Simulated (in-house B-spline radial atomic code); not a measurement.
# Cm²¹⁺: ionisation energy by several methods

Wanted: one ionisation energy, Cm²¹⁺ to configuration [Xe] 4f14 5d6, up the ladder of functionals.

Method: non-relativistic, several functionals, spin-polarised, exact exchange averaged over the configuration; spherical all-electron atom at the radial basis limit. Code: in-house B-spline radial atomic code version 1.

## 1. The system

```
element       : curium (Z = 96)
charge        : +21
electrons     : 75
configuration : [Xe] 4f14 5d7
nucleus       : point
```

Outer shells as boxes (Hund's rule):

[Xe] 4f14 5d7
```
[Xe] core
4f [↑↓][↑↓][↑↓][↑↓][↑↓][↑↓][↑↓]
5d [↑↓][↑↓][↑ ][↑ ][↑ ]
```

Where spins are not typed, each open shell is filled with up spins first.

## 2. ωB97X, a range-separated hybrid

Input settings:

```ini
Z = 96
electrons = 75.0
configuration = [Xe] 4f14 5d7
hamiltonian = nr
method = wb97x
spin_polarised = True
exact_exchange = averaged over the configuration
```

Launch:

```bash
python run_scf.py task.json out
```

task.json lists these runs, among others, and the program works through them in turn.

The program writes no log. Results of the run, from its result record (rounded, main fields):

```text
{
  "status": "converged",
  "scf [iteration, energy, orbital gradient]": [
    [1, -28135.6968373, 3.46],
    [2, -28218.8296881, 2.16],
    [3, -28247.4312627, 0.552],
    [4, -28249.4072821, 0.135],
    [5, -28249.504907, 0.0676],
    [6, -28249.5382178, 0.00266],
    [7, -28249.5382584, 0.000175],
    [8, -28249.5382585, 4.8e-06],
    [9, -28249.5382585, 5.16e-07]
  ],
  "energy [hartree]": {"total": -28249.5382585, "kinetic": 28245.062002, "nuclear": -65704.5960408, "coulomb": 9659.46151135, "exact_exchange": -80.4792677469, "xc": -368.986463279},
  "orbitals [hartree, bohr; first row names the columns]": [
    ["name", "occ", "eps", "<r>", "<r^2>", "<1/r>", "r_max", "density_at_nucleus", "spin_orbit_zeta"],
    ["1s up", 1.0, -4054.8411, 0.015746, 0.00033119, 95.442, 0.010457, 278450.0, "-"],
    ["1s down", 1.0, -4054.8402, 0.015746, 0.00033119, 95.442, 0.010457, 278450.0, "-"],
    ["2s up", 1.0, -724.92267, 0.065792, 0.0050686, 22.676, 0.056506, 31394.0, "-"],
    ["2s down", 1.0, -724.88071, 0.065792, 0.0050686, 22.677, 0.056505, 31395.0, "-"],
    ["2p up", 3.0, -702.79582, 0.055461, 0.0037184, 22.719, 0.043716, "-", 80.277],
    ["2p down", 3.0, -702.76076, 0.05546, 0.0037183, 22.72, 0.043715, "-", 80.281],
    ["3s up", 1.0, -198.57215, 0.16318, 0.03031, 8.9695, 0.15226, 7332.2, "-"],
    ["3s down", 1.0, -198.55127, 0.16316, 0.030306, 8.9703, 0.15226, 7333.6, "-"],
    ["3p up", 3.0, -187.66957, 0.15459, 0.027597, 8.9347, 0.14254, "-", 18.318],
    ["3p down", 3.0, -187.64972, 0.15458, 0.027593, 8.9352, 0.14254, "-", 18.32],
    ["3d up", 5.0, -167.37776, 0.13371, 0.020791, 8.8887, 0.11089, "-", 3.0788],
    ["3d down", 5.0, -167.3469, 0.13371, 0.020792, 8.8883, 0.1109, "-", 3.0783],
    ["4s up", 1.0, -63.919626, 0.34437, 0.13325, 4.1131, 0.32965, 2016.8, "-"],
    ["4s down", 1.0, -63.894355, 0.34429, 0.13316, 4.1131, 0.3297, 2016.1, "-"],
    ["4p up", 3.0, -58.799983, 0.34287, 0.133, 4.0403, 0.32587, "-", 4.8681],
    ["4p down", 3.0, -58.770982, 0.34277, 0.1329, 4.0403, 0.32593, "-", 4.8662],
    ["4d up", 5.0, -49.260342, 0.33689, 0.13009, 3.8994, 0.3125, "-", 0.75266],
    ["4d down", 5.0, -49.219101, 0.33688, 0.13006, 3.8986, 0.31263, "-", 0.75202],
    ["5s up", 1.0, -26.34939, 0.67582, 0.50746, 2.0187, 0.6584, 581.34, "-"],
    ["5s down", 1.0, -26.157541, 0.67578, 0.50756, 2.0196, 0.65783, 582.09, "-"],
    ["5p up", 3.0, -24.193887, 0.69338, 0.53576, 1.9495, 0.67244, "-", 1.3534],
    ["5p down", 3.0, -23.986266, 0.69361, 0.53628, 1.9494, 0.67193, "-", 1.3536],
    ["4f up", 7.0, -35.992557, 0.31929, 0.11809, 3.6833, 0.26221, "-", 0.1619],
    ["4f down", 7.0, -35.956975, 0.31905, 0.11786, 3.6849, 0.26223, "-", 0.16204],
    ["5d up", 5.0, -20.298588, 0.73199, 0.60073, 1.8093, 0.70227, "-", 0.19198],
    ["5d down", 2.0, -20.135314, 0.73287, 0.60247, 1.8083, 0.70213, "-", 0.19202]
  ],
  "sum_r [bohr^k]": {"-1": 684.4229, "1": 24.30788, "2": 12.92351},
  "density_at_nucleus [bohr^-3]": 639546.8,
  "spin_density_at_nucleus [bohr^-3]": -2.76431,
  "mass_velocity [hartree]": -7335.199,
  "darwin [hartree]": 5135.634,
  "ionisation_energy [hartree]": 20.4491968
}
```

It took 1.8 s on 1 thread, shared host.

The run also solves the next ion with the same method; the record keeps the difference, ionisation_energy.

## 3. B3LYP, a global hybrid

The settings differ from step 2 so:

```diff
@@ -4,3 +4,3 @@
 hamiltonian = nr
-method = wb97x
+method = b3lyp
 spin_polarised = True
```

From the record:

```text
{
  "status": "converged",
  "iterations": 9,
  "energy [hartree]": {"total": -28248.8869632, "kinetic": 28244.1277053, "nuclear": -65702.4280471, "coulomb": 9658.35145699, "exact_exchange": -88.8094566639, "xc": -360.128621734},
  "orbitals [hartree, bohr; first row names the columns]": [
    ["name", "occ", "eps", "<r>"],
    ["1s up", 1.0, -4055.767, 0.015747],
    ["1s down", 1.0, -4055.7658, 0.015747],
    ["2s up", 1.0, -725.25695, 0.065793],
    ["2s down", 1.0, -725.21349, 0.065793],
    ["2p up", 3.0, -703.14292, 0.055459],
    ["2p down", 3.0, -703.10555, 0.055458],
    ["3s up", 1.0, -198.66996, 0.16317],
    ["3s down", 1.0, -198.64865, 0.16316],
    ["3p up", 3.0, -187.76026, 0.15459],
    ["3p down", 3.0, -187.74002, 0.15457],
    ["3d up", 5.0, -167.43323, 0.13371],
    ["3d down", 5.0, -167.40146, 0.13372],
    ["4s up", 1.0, -63.91578, 0.34438],
    ["4s down", 1.0, -63.884714, 0.3443],
    ["4p up", 3.0, -58.787521, 0.34287],
    ["4p down", 3.0, -58.75279, 0.34278],
    ["4d up", 5.0, -49.224892, 0.33691],
    ["4d down", 5.0, -49.177191, 0.33693],
    ["5s up", 1.0, -26.257948, 0.67586],
    ["5s down", 1.0, -26.06035, 0.67562],
    ["5p up", 3.0, -24.094367, 0.69369],
    ["5p down", 3.0, -23.879786, 0.69375],
    ["4f up", 7.0, -35.921994, 0.31936],
    ["4f down", 7.0, -35.883457, 0.31912],
    ["5d up", 5.0, -20.18764, 0.73354],
    ["5d down", 2.0, -20.022874, 0.73411]
  ],
  "sum_r [bohr^k]": {"-1": 684.4003, "1": 24.32064, "2": 12.94897},
  "ionisation_energy [hartree]": 20.4525213
}
```

It took 0.83 s on 1 thread, shared host.

## 4. BHandHLYP, a global hybrid

The settings differ from step 3 so:

```diff
@@ -4,3 +4,3 @@
 hamiltonian = nr
-method = b3lyp
+method = bhandhlyp
 spin_polarised = True
```

From the record:

```text
{
  "status": "converged",
  "iterations": 9,
  "energy [hartree]": {"total": -28249.0377177, "kinetic": 28245.0981886, "nuclear": -65703.3787411, "coulomb": 9658.08120054, "exact_exchange": -222.044418184, "xc": -226.793947539},
  "orbitals [hartree, bohr; first row names the columns]": [
    ["name", "occ", "eps", "<r>"],
    ["1s up", 1.0, -4063.7947, 0.015747],
    ["1s down", 1.0, -4063.7931, 0.015747],
    ["2s up", 1.0, -728.70629, 0.065784],
    ["2s down", 1.0, -728.65205, 0.065783],
    ["2p up", 3.0, -706.23551, 0.055468],
    ["2p down", 3.0, -706.18498, 0.055467],
    ["3s up", 1.0, -200.41511, 0.16311],
    ["3s down", 1.0, -200.38734, 0.16309],
    ["3p up", 3.0, -189.3343, 0.15458],
    ["3p down", 3.0, -189.30821, 0.15456],
    ["3d up", 5.0, -168.77647, 0.13374],
    ["3d down", 5.0, -168.73377, 0.13376],
    ["4s up", 1.0, -64.860985, 0.34389],
    ["4s down", 1.0, -64.820941, 0.34379],
    ["4p up", 3.0, -59.636083, 0.34245],
    ["4p down", 3.0, -59.59023, 0.34235],
    ["4d up", 5.0, -49.918582, 0.33652],
    ["4d down", 5.0, -49.848903, 0.33672],
    ["5s up", 1.0, -26.661298, 0.67627],
    ["5s down", 1.0, -26.388257, 0.67609],
    ["5p up", 3.0, -24.428763, 0.69416],
    ["5p down", 3.0, -24.114102, 0.69445],
    ["4f up", 7.0, -36.38251, 0.31927],
    ["4f down", 7.0, -36.336788, 0.319],
    ["5d up", 5.0, -20.378286, 0.7342],
    ["5d down", 2.0, -20.186646, 0.73499]
  ],
  "sum_r [bohr^k]": {"-1": 684.4102, "1": 24.32225, "2": 12.95262},
  "ionisation_energy [hartree]": 20.4424023
}
```

Run time: 0.65 s. Hardware: 1 thread, shared host.

## 5. The ladder

| method | rung | total energy (hartree) | ΔSCF (eV) | −ε highest (eV) | ΔSCF less tabulated (eV) |
| --- | --- | --- | --- | --- | --- |
| B3LYP | global hybrid | -28248.8870 | 556.54 | 544.85 (5d down) | +6.54 |
| BHandHLYP | global hybrid | -28249.0377 | 556.27 | 549.31 (5d down) | +6.27 |
| ωB97X | range-separated hybrid | -28249.5383 | 556.45 | 547.91 (5d down) | +6.45 |

What this shows: Against the tabulated ionisation energy, 550 ± 4 eV (tabulated theoretical; NIST Atomic Spectra Database), the best here is BHandHLYP (+6.27 eV) and the worst B3LYP (+6.54 eV, or 1.2 %). All methods miss on the same side by much the same amount, which points to something that they share. These runs lack relativity altogether, which can outweigh the gaps between the methods, so the nearest may be so by luck. These runs leave out relativity, which matters at this nuclear charge. Open shells are averaged (over orientations, and over spins where the run is restricted), while tables refer to the lowest levels.

Cost against accuracy (CPU time on one thread of a shared host; * marks runs that also wrote radial tables):

| method | CPU time | miss (eV) |
| --- | --- | --- |
| BHandHLYP | 0.65 s | +6.27 |
| B3LYP | 0.82 s | +6.54 |
| ωB97X | 1.8 s | +6.45 |
